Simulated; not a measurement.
# C2H4BClO: a spread of methods and bases

How do the results and run time of C2H4BClO respond when the settings are drawn wide?

Program: an electronic-structure code, Gaussian basis. Level of theory: the settings change from run to run. These are calculated values, not measurements.

## 1. The relaxed structure

The structure was relaxed beforehand with PBE0-D4 in a triple-zeta def2 set.

SMILES `C=C(O)BCl`, 9 atoms, charge 0, spin multiplicity 1.

Atoms are counted from 1 here; the program's logs count them from 0.

Bond lengths: C1–C2 1.342 Å, C1–H6 1.081 Å, C1–H7 1.087 Å, C2–O3 1.355 Å, C2–B4 1.545 Å, O3–H8 0.963 Å, B4–Cl5 1.738 Å, B4–H9 1.191 Å. Angles: C2–C1–H6 119.6°, C2–C1–H7 122.9°, H6–C1–H7 117.5°, C1–C2–O3 124.0°, C1–C2–B4 118.3°, O3–C2–B4 117.7°, C2–O3–H8 109.7°, C2–B4–Cl5 121.4°, C2–B4–H9 120.2°, Cl5–B4–H9 118.4°.

Geometry (Å):

```mol
C2H4BClO
  3D, bonds by distance, orders not assigned

  9  8  0  0  0  0  0  0  0  0999 V2000
    0.9635    0.0881    0.8257 C   0  0
   -0.1221   -0.2106    0.0965 C   0  0
   -0.9761   -1.2221    0.3867 O   0  0
   -0.4246    0.6477   -1.1519 B   0  0
   -1.8124    0.3358   -2.1504 Cl  0  0
    1.5969    0.9115    0.5271 H   0  0
    1.2461   -0.4648    1.7184 H   0  0
   -0.6802   -1.6777    1.1819 H   0  0
    0.2975    1.5459   -1.4509 H   0  0
  1  2  8  0
  2  3  8  0
  2  4  8  0
  4  5  8  0
  1  6  8  0
  1  7  8  0
  3  8  8  0
  4  9  8  0
M  END
```

## 2. B97/6-31++G**

in.yaml reads:

```yaml
crystal:
  periodic: [false, false, false]
  atoms:
    - {symbol: C, position_ang: [0.963526, 0.088096, 0.825711]}
    - {symbol: C, position_ang: [-0.122117, -0.210637, 0.096490]}
    - {symbol: O, position_ang: [-0.976098, -1.222098, 0.386722]}
    - {symbol: B, position_ang: [-0.424628, 0.647714, -1.151887]}
    - {symbol: Cl, position_ang: [-1.812408, 0.335756, -2.150444]}
    - {symbol: H, position_ang: [1.596890, 0.911500, 0.527050]}
    - {symbol: H, position_ang: [1.246139, -0.464771, 1.718381]}
    - {symbol: H, position_ang: [-0.680189, -1.677667, 1.181890]}
    - {symbol: H, position_ang: [0.297484, 1.545906, -1.450911]}
basis:
  gaussian: {orbitals: "6-31++G**"}
hamiltonian: {xc: {name: B97}}
```

Launch:

```
> dft run in.yaml --threads 2 --pin off --events-out ev --progress --plain --max-ram 4352MiB
```

Standard output:

```text
Functional definition: B97
  name "B97"
  cite "Becke, J. Chem. Phys. 107, 8554 (1997) doi:10.1063/1.475007"
  parameter cx = 0.1943
  parameter cx0 = 0.8094
  parameter cx1 = 0.5073
  parameter cx2 = 0.7481
  parameter css0 = 0.1737
  parameter css1 = 2.3487
  parameter css2 = -2.4868
  parameter cos0 = 0.9454
  parameter cos1 = 0.7471
  parameter cos2 = -4.5961
  exchange = spin_sum(e_x_unif_s*poly(b97_u_x, cx0, cx1, cx2)) + cx*exact_x
  correlation = spin_sum(e_c_pw_same_spin*poly(b97_u_same, css0, css1, css2))
      + integral(e_c_pw_opposite_spin*poly(b97_u_opposite, cos0, cos1, cos2))
1218 factors; their error is unknown
mean field evaluation 1: about -17373.9777 eV, gradient 5.8e1 eV
mean field evaluation 2: about -17367.3736 eV, gradient 7.6e1 eV
mean field evaluation 4: about -17382.0897 eV, gradient 4.0e0 eV
mean field evaluation 8: about -17382.1345 eV, gradient 2.0e-1 eV
mean field evaluation 16: about -17382.1756 eV, gradient 8.6e-5 eV
mean field -17382.17555563 eV, -638.7831696077 hartree, gradient 1.9e-5 eV, S^2 0.000000; 0 other end points of the search recorded, 0 dependent functions left out
reference -17382.17560748 eV, -638.7831715131 hartree; 23, 23 occupied and 100, 100 virtual orbitals, 1218 factors
Total energy: -17382.17560748 eV, -638.7831715131 hartree
```

Run time: 2.3 s. Hardware: 2 threads of Intel Xeon 6975P-C, shared host.

## 3. r2SCANh/cc-pVDZ

Options: a point charge of 0.50 e beside it, D3(BJ) with three-body dispersion.

Changes to in.yaml since step 2:

```diff
@@ -13,3 +13,3 @@
 basis:
-  gaussian: {orbitals: "6-31++G**"}
-hamiltonian: {xc: {name: B97}}
+  gaussian: {orbitals: cc-pVDZ, point_charges: [{charge: 0.50, position_ang: [5.618, -0.136, 0.762]}]}
+hamiltonian: {xc: {name: r2SCANh}, dispersion: d3bjatm}
```

The command is unchanged.

Standard output, shortened:

```text
Functional definition: r2SCANh
  name "r2SCANh"
  cite "Bursch, Neugebauer, Ehlert & Grimme, J. Chem. Phys. 156, 134105 (2022) doi:10.1063/5.0086040"
  cite "Furness, Kaplan, Ning, Perdew & Sun, J. Phys. Chem. Lett. 11, 8208 (2020) doi:10.1021/acs.jpclett.0c02405"
  cite "Furness, Kaplan, Ning, Perdew & Sun, J. Phys. Chem. Lett. 11, 9248 (2020) doi:10.1021/acs.jpclett.0c03077"
  parent r2scan
[...]
892 factors; integrals over basis functions are off by at most 8.8e-4 eV
[...]
mean field -17382.00294288 eV, -638.7768262063 hartree, gradient 3.0e-5 eV, S^2 0.000000; 0 other end points of the search recorded, 0 dependent functions left out
reference -17382.00295077 eV, -638.7768264959 hartree; 23, 23 occupied and 71, 71 virtual orbitals, 892 factors
Total energy: -17382.05687716 eV, -638.7788082542 hartree
```

Run time: 1.4 s. Hardware: 2 threads of Intel Xeon 6975P-C, shared host.

## 4. PBE0-DH/def2-SVPD

Set apart from the defaults: high accuracy.

Changes to in.yaml since step 3:

```diff
@@ -13,3 +13,5 @@
 basis:
-  gaussian: {orbitals: cc-pVDZ, point_charges: [{charge: 0.50, position_ang: [5.618, -0.136, 0.762]}]}
-hamiltonian: {xc: {name: r2SCANh}, dispersion: d3bjatm}
+  gaussian: {orbitals: def2-SVPD}
+hamiltonian: {xc: {name: PBE0-DH}}
+accuracy: high
+output: {forces: true}
```

The command is unchanged.

Standard output, shortened:

```text
Functional definition: PBE0-DH
  name "PBE0-DH"
  cite "Brémond & Adamo, J. Chem. Phys. 135, 024106 (2011) doi:10.1063/1.3604569"
  cite "Perdew, Burke & Ernzerhof, Phys. Rev. Lett. 77, 3865 (1996) doi:10.1103/PhysRevLett.77.3865"
[...]
2857 factors; integrals over basis functions are off by at most 3.6e-9 eV
[...]
mean field -17364.71651888 eV, -638.1415618411 hartree, gradient 3.2e-8 eV, S^2 0.000000; 0 other end points of the search recorded, 0 dependent functions left out
9 core orbitals not correlated: weight in the atoms' cores, before any rotation towards them, 1.000 or more for the frozen orbitals, at most 0.000 for the correlated occupied ones
reference -17364.71652128 eV, -638.1415619293 hartree; 14, 14 occupied and 119, 119 virtual orbitals, 2857 factors
second order -23.68685327 eV of doubles, -0.00000000 eV of singles
[...]
Total energy: -17367.67737794 eV, -638.2503714046 hartree
Atom 0 at     0.963526     0.088096     0.825711 Å, force     0.082977    -0.004921     0.083655 eV/Å
Atom 1 at    -0.122117    -0.210637     0.096490 Å, force    -0.314942    -0.209059    -0.075727 eV/Å
Atom 2 at    -0.976098    -1.222098     0.386722 Å, force     0.255897     0.032648     0.216403 eV/Å
Atom 3 at    -0.424628     0.647714    -1.151887 Å, force     0.035904    -0.003174     0.035644 eV/Å
Atom 4 at    -1.812408     0.335756    -2.150444 Å, force    -0.127935    -0.039626    -0.080552 eV/Å
Atom 5 at     1.596890     0.911500     0.527050 Å, force     0.094149     0.132603    -0.053363 eV/Å
Atom 6 at     1.246139    -0.464771     1.718381 Å, force     0.026193    -0.076963     0.110695 eV/Å
Atom 7 at    -0.680189    -1.677667     1.181890 Å, force    -0.138461     0.048706    -0.189186 eV/Å
Atom 8 at     0.297484     1.545906    -1.450911 Å, force     0.086219     0.119786    -0.047568 eV/Å
Dipole moment:     0.368805    -0.081970     0.450274 e Å
```

Wall time 17 s (2 threads of Intel Xeon 6975P-C, shared host); peak memory 0.75 GiB.

Largest force 0.386 eV/Å, dipole 2.82 D.

## 5. rPW86-PBE/def2-mTZVP

This run has unrestricted orbitals, coordinates scaled by 1.25.

in.yaml reads:

```yaml
crystal:
  periodic: [false, false, false]
  atoms:
    - {symbol: C, position_ang: [1.204408, 0.110120, 1.032139]}
    - {symbol: C, position_ang: [-0.152646, -0.263296, 0.120612]}
    - {symbol: O, position_ang: [-1.220122, -1.527622, 0.483402]}
    - {symbol: B, position_ang: [-0.530785, 0.809642, -1.439859]}
    - {symbol: Cl, position_ang: [-2.265510, 0.419695, -2.688055]}
    - {symbol: H, position_ang: [1.996113, 1.139375, 0.658813]}
    - {symbol: H, position_ang: [1.557673, -0.580963, 2.147976]}
    - {symbol: H, position_ang: [-0.850236, -2.097083, 1.477362]}
    - {symbol: H, position_ang: [0.371856, 1.932382, -1.813639]}
basis:
  gaussian: {orbitals: def2-mTZVP}
magnetization: {spin_polarized: true, initial_magnetization: 0}
hamiltonian: {xc: {name: rPW86-PBE}}
```

Same command.

Standard output:

```text
Functional definition: rPW86-PBE
  name "rPW86-PBE"
  cite "Murray, Lee & Langreth, J. Chem. Theory Comput. 5, 2754 (2009) doi:10.1021/ct900365q"
  cite "Perdew, Burke & Ernzerhof, Phys. Rev. Lett. 77, 3865 (1996) doi:10.1103/PhysRevLett.77.3865"
  parent pbe
  exchange = rpw86_x
  correlation = pbe_c
1099 factors; their error is unknown
mean field evaluation 1: about -17392.9513 eV, gradient 4.0e1 eV
mean field evaluation 2: about -17305.5067 eV, gradient 1.2e2 eV
mean field evaluation 4: about -17398.1487 eV, gradient 1.8e1 eV
mean field evaluation 8: about -17400.0382 eV, gradient 1.1e0 eV
mean field evaluation 16: about -17400.0187 eV, gradient 1.6e-3 eV
mean field -17400.01872651 eV, -639.4388940429 hartree, gradient 8.0e-6 eV, S^2 0.000000; 1 other end points of the search recorded, 0 dependent functions left out
reference -17400.01884714 eV, -639.4388984760 hartree; 23, 23 occupied and 92, 92 virtual orbitals, 1099 factors
Total energy: -17400.01884714 eV, -639.4388984760 hartree
```

Run time: 3.1 s. Hardware: 2 threads of Intel Xeon 6975P-C, shared host.

⟨S²⟩ 0.000.

## 6. r2SCAN50/def2-SVPD

Set apart from the defaults: atoms shaken by 0.08 Å, D3(BJ) dispersion.

in.yaml reads:

```yaml
crystal:
  periodic: [false, false, false]
  atoms:
    - {symbol: C, position_ang: [0.827685, 0.098569, 0.906171]}
    - {symbol: C, position_ang: [-0.146939, -0.252286, 0.101475]}
    - {symbol: O, position_ang: [-1.046344, -1.128862, 0.366089]}
    - {symbol: B, position_ang: [-0.412774, 0.683337, -1.066175]}
    - {symbol: Cl, position_ang: [-1.956265, 0.410666, -2.218450]}
    - {symbol: H, position_ang: [1.705521, 0.987779, 0.477818]}
    - {symbol: H, position_ang: [1.159748, -0.389934, 1.699154]}
    - {symbol: H, position_ang: [-0.776027, -1.606747, 1.098687]}
    - {symbol: H, position_ang: [0.305287, 1.480832, -1.444997]}
basis:
  gaussian: {orbitals: def2-SVPD}
hamiltonian: {xc: {name: r2SCAN50}, dispersion: d3bj}
output: {forces: true}
```

The command is unchanged.

Standard output, shortened:

```text
Warning: the engine holds no damping parameters fitted to this dispersion correction and functional, so the run takes those fitted to r2scan50 beside the three-body term, which d3bj leaves out (hamiltonian.dispersion, under Limitations)
Functional definition: r2SCAN50
  name "r2SCAN50"
  cite "Bursch, Neugebauer, Ehlert & Grimme, J. Chem. Phys. 156, 134105 (2022) doi:10.1063/5.0086040"
  cite "Furness, Kaplan, Ning, Perdew & Sun, J. Phys. Chem. Lett. 11, 8208 (2020) doi:10.1021/acs.jpclett.0c02405"
  cite "Furness, Kaplan, Ning, Perdew & Sun, J. Phys. Chem. Lett. 11, 9248 (2020) doi:10.1021/acs.jpclett.0c03077"
  parent r2scan
[...]
1385 factors; integrals over basis functions are off by at most 1.2e-3 eV
[...]
mean field -17371.93673013 eV, -638.4068997107 hartree, gradient 3.5e-5 eV, S^2 0.000000; 0 other end points of the search recorded, 0 dependent functions left out
[...]
reference -17371.93674032 eV, -638.4069000853 hartree; 23, 23 occupied and 119, 119 virtual orbitals, 1385 factors
Total energy: -17372.00248131 eV, -638.4093160221 hartree
Atom 0 at     0.827685     0.098569     0.906171 Å, force     4.061463     5.423663    -4.689018 eV/Å
Atom 1 at    -0.146939    -0.252286     0.101475 Å, force    -0.350274     2.454411    -1.045476 eV/Å
Atom 2 at    -1.046344    -1.128862     0.366089 Å, force    -2.108602    -1.432645    -0.965318 eV/Å
Atom 3 at    -0.412774     0.683337    -1.066175 Å, force    -2.619876    -1.218047    -2.308198 eV/Å
Atom 4 at    -1.956265     0.410666    -2.218450 Å, force     2.206363     0.403348     1.879918 eV/Å
Atom 5 at     1.705521     0.987779     0.477818 Å, force    -3.321410    -3.041264     1.518963 eV/Å
Atom 6 at     1.159748    -0.389934     1.699154 Å, force     1.137552    -2.245122     4.022930 eV/Å
Atom 7 at    -0.776027    -1.606747     1.098687 Å, force     0.211625    -1.511860     1.923687 eV/Å
Atom 8 at     0.305287     1.480832    -1.444997 Å, force     0.783158     1.167516    -0.337488 eV/Å
Dipole moment:     0.539869    -0.150119     0.635115 e Å
```

Run time: 2.9 s. Hardware: 2 threads of Intel Xeon 6975P-C, shared host.

Largest force 8.240 eV/Å, dipole 4.07 D.

## 7. B3LYP/cc-pVTZ-DK

Set apart from the defaults: atoms shaken by 0.15 Å, D3(BJ) dispersion, relativity set to scalar.

in.yaml reads:

```yaml
crystal:
  periodic: [false, false, false]
  atoms:
    - {symbol: C, position_ang: [1.048274, 0.315099, 0.884124]}
    - {symbol: C, position_ang: [-0.058094, -0.391629, 0.134892]}
    - {symbol: O, position_ang: [-0.855663, -1.210473, 0.318755]}
    - {symbol: B, position_ang: [-0.481142, 0.599279, -1.079312]}
    - {symbol: Cl, position_ang: [-1.961347, 0.424637, -1.767522]}
    - {symbol: H, position_ang: [1.572783, 0.792786, 0.634975]}
    - {symbol: H, position_ang: [1.277737, -0.636454, 1.881501]}
    - {symbol: H, position_ang: [-0.829976, -1.587698, 1.141952]}
    - {symbol: H, position_ang: [0.150844, 1.483649, -1.452645]}
basis:
  gaussian: {orbitals: cc-pVTZ-DK}
hamiltonian: {xc: {name: B3LYP}, dispersion: d3bj, pseudopotentials: {relativity: scalar}}
```

Launched as before.

Standard output, shortened:

```text
Functional definition: B3LYP
  name "B3LYP"
  cite "Stephens, Devlin, Chabalowski & Frisch, J. Phys. Chem. 98, 11623 (1994) doi:10.1021/j100096a001"
  cite "Becke, Phys. Rev. A 38, 3098 (1988) doi:10.1103/PhysRevA.38.3098"
  cite "Lee, Yang & Parr, Phys. Rev. B 37, 785 (1988) doi:10.1103/PhysRevB.37.785"
  cite "Vosko, Wilk & Nusair, Can. J. Phys. 58, 1200 (1980) doi:10.1139/p80-159"
[...]
1240 factors; their error is unknown
[...]
mean field -17422.01583792 eV, -640.2472729772 hartree, gradient 5.6e-5 eV, S^2 0.000000; 0 other end points of the search recorded, 0 dependent functions left out
reference -17422.01609485 eV, -640.2472824190 hartree; 23, 23 occupied and 187, 187 virtual orbitals, 1240 factors
Total energy: -17422.35293626 eV, -640.2596611126 hartree
Relativity: scalar
```

Wall time 1.9 s (2 threads of Intel Xeon 6975P-C, shared host).

## 8. r2SCAN/def2-SVPD

This run has finite nuclei, high accuracy.

in.yaml reads:

```yaml
crystal:
  periodic: [false, false, false]
  atoms:
    - {symbol: C, position_ang: [0.963526, 0.088096, 0.825711]}
    - {symbol: C, position_ang: [-0.122117, -0.210637, 0.096490]}
    - {symbol: O, position_ang: [-0.976098, -1.222098, 0.386722]}
    - {symbol: B, position_ang: [-0.424628, 0.647714, -1.151887]}
    - {symbol: Cl, position_ang: [-1.812408, 0.335756, -2.150444]}
    - {symbol: H, position_ang: [1.596890, 0.911500, 0.527050]}
    - {symbol: H, position_ang: [1.246139, -0.464771, 1.718381]}
    - {symbol: H, position_ang: [-0.680189, -1.677667, 1.181890]}
    - {symbol: H, position_ang: [0.297484, 1.545906, -1.450911]}
basis:
  gaussian: {orbitals: def2-SVPD, nuclear_model: gaussian}
hamiltonian: {xc: {name: r2SCAN}}
accuracy: high
```

Launched as before.

Standard output:

```text
Functional definition: r2SCAN
  name "r2SCAN"
  cite "Furness, Kaplan, Ning, Perdew & Sun, J. Phys. Chem. Lett. 11, 8208 (2020) doi:10.1021/acs.jpclett.0c02405"
  cite "Furness, Kaplan, Ning, Perdew & Sun, J. Phys. Chem. Lett. 11, 9248 (2020) doi:10.1021/acs.jpclett.0c03077"
  parent r2scan
  parameter k0 = 0.174
  parameter k1 = 0.065
  parameter a1 = 4.9479
  exchange = r2scan_x(k0 = k0, k1 = k1, a1 = a1)
  correlation = r2scan_c
2855 factors; integrals over basis functions are off by at most 3.7e-9 eV
mean field evaluation 1: about -17368.2205 eV, gradient 5.3e1 eV
mean field evaluation 2: about -17358.6630 eV, gradient 8.0e1 eV
mean field evaluation 4: about -17374.6554 eV, gradient 7.0e0 eV
mean field evaluation 8: about -17374.7936 eV, gradient 2.9e-1 eV
mean field evaluation 16: about -17374.7938 eV, gradient 1.3e-5 eV
mean field -17374.79381794 eV, -638.5118957511 hartree, gradient 9.4e-8 eV, S^2 0.000000; 0 other end points of the search recorded, 0 dependent functions left out
reference -17374.79381924 eV, -638.5118957987 hartree; 23, 23 occupied and 119, 119 virtual orbitals, 2855 factors
Total energy: -17374.79381924 eV, -638.5118957987 hartree
```

Run time: 6 s. Hardware: 2 threads of Intel Xeon 6975P-C, shared host; peak memory 0.6 GiB.

## 9. BHLYP/cc-pVTZ-DK

Options: relativity set to scalar.

Changes to in.yaml since step 8:

```diff
@@ -13,4 +13,4 @@
 basis:
-  gaussian: {orbitals: def2-SVPD, nuclear_model: gaussian}
-hamiltonian: {xc: {name: r2SCAN}}
-accuracy: high
+  gaussian: {orbitals: cc-pVTZ-DK}
+hamiltonian: {xc: {name: BHLYP}, pseudopotentials: {relativity: scalar}}
+output: {forces: true}
```

Same command.

Standard output, shortened:

```text
Functional definition: BHLYP
  name "BHLYP"
  cite "Becke, J. Chem. Phys. 98, 1372 (1993) doi:10.1063/1.464304"
  cite "Becke, Phys. Rev. A 38, 3098 (1988) doi:10.1103/PhysRevA.38.3098"
  cite "Lee, Yang & Parr, Phys. Rev. B 37, 785 (1988) doi:10.1103/PhysRevB.37.785"
[...]
1396 factors; their error is unknown
[...]
mean field -17426.14040069 eV, -640.3988478631 hartree, gradient 7.3e-6 eV, S^2 0.000000; 0 other end points of the search recorded, 0 dependent functions left out
[...]
reference -17426.14057216 eV, -640.3988541644 hartree; 23, 23 occupied and 187, 187 virtual orbitals, 1396 factors
Total energy: -17426.14057216 eV, -640.3988541644 hartree
Relativity: scalar
Atom 0 at     0.963526     0.088096     0.825711 Å, force    -0.229954    -0.064535    -0.156440 eV/Å
Atom 1 at    -0.122117    -0.210637     0.096490 Å, force     0.442495     0.146144     0.269645 eV/Å
Atom 2 at    -0.976098    -1.222098     0.386722 Å, force     0.343976    -0.135938     0.489566 eV/Å
Atom 3 at    -0.424628     0.647714    -1.151887 Å, force     0.248985     0.180298     0.037822 eV/Å
Atom 4 at    -1.812408     0.335756    -2.150444 Å, force    -0.072284    -0.003980    -0.066003 eV/Å
Atom 5 at     1.596890     0.911500     0.527050 Å, force    -0.210753    -0.282961     0.111968 eV/Å
Atom 6 at     1.246139    -0.464771     1.718381 Å, force    -0.100774     0.175841    -0.295296 eV/Å
Atom 7 at    -0.680189    -1.677667     1.181890 Å, force    -0.219675     0.237309    -0.477917 eV/Å
Atom 8 at     0.297484     1.545906    -1.450911 Å, force    -0.202015    -0.252179     0.086655 eV/Å
Dipole moment:     0.354199    -0.081779     0.435769 e Å
```

Run time: 3.2 s. Hardware: 2 threads of Intel Xeon 6975P-C, shared host; peak memory 0.57 GiB.

Largest force 0.614 eV/Å, dipole 2.73 D.

## 10. The runs in one table

| level | charge | multiplicity | geometry | functions | energy (eV) | time |
| --- | --- | --- | --- | --- | --- | --- |
| B97/6-31++G** | 0 | 1 | relaxed | 123 | -17382.176 | 2.3 s |
| r2SCANh/cc-pVDZ | 0 | 1 | relaxed, point charge | 94 | -17382.057 | 1.4 s |
| PBE0-DH/def2-SVPD | 0 | 1 | relaxed | 142 | -17367.677 | 17 s |
| rPW86-PBE/def2-mTZVP | 0 | 1 | scaled | 115 | -17400.019 | 3.1 s |
| r2SCAN50/def2-SVPD | 0 | 1 | shaken | 142 | -17372.002 | 2.9 s |
| B3LYP/cc-pVTZ-DK | 0 | 1 | shaken | 210 | -17422.353 | 1.9 s |
| r2SCAN/def2-SVPD | 0 | 1 | relaxed | 142 | -17374.794 | 6 s |
| BHLYP/cc-pVTZ-DK | 0 | 1 | relaxed | 210 | -17426.141 | 3.2 s |

## 11. Results

| quantity | value |
| --- | --- |
| runs | 8 |
| quickest | r2SCANh/cc-pVDZ, 1.4 s |
| slowest | PBE0-DH/def2-SVPD, 17 s |
| spread of total energies, same state and geometry | 58.5 eV |
| dipole, same state and geometry | 2.73 to 2.82 D |

In words: PBE0-DH/def2-SVPD took 12 times as long as r2SCANh/cc-pVDZ. The jobs differ in tasks and options as well as level. The totals spread over 58 eV; they can't be compared across methods or bases. Some of these runs are scalar-relativistic and others not, which shifts the totals of all-electron atoms past neon by eV; core potentials, where a basis has them, take the core out of the total altogether. At the PBE0-D4/def2-TZVP geometry and in the same state, runs without warnings or point charges leave forces up to 0.61 eV/Å (BHLYP/cc-pVTZ-DK), against 8.2 eV/Å where the atoms were moved.
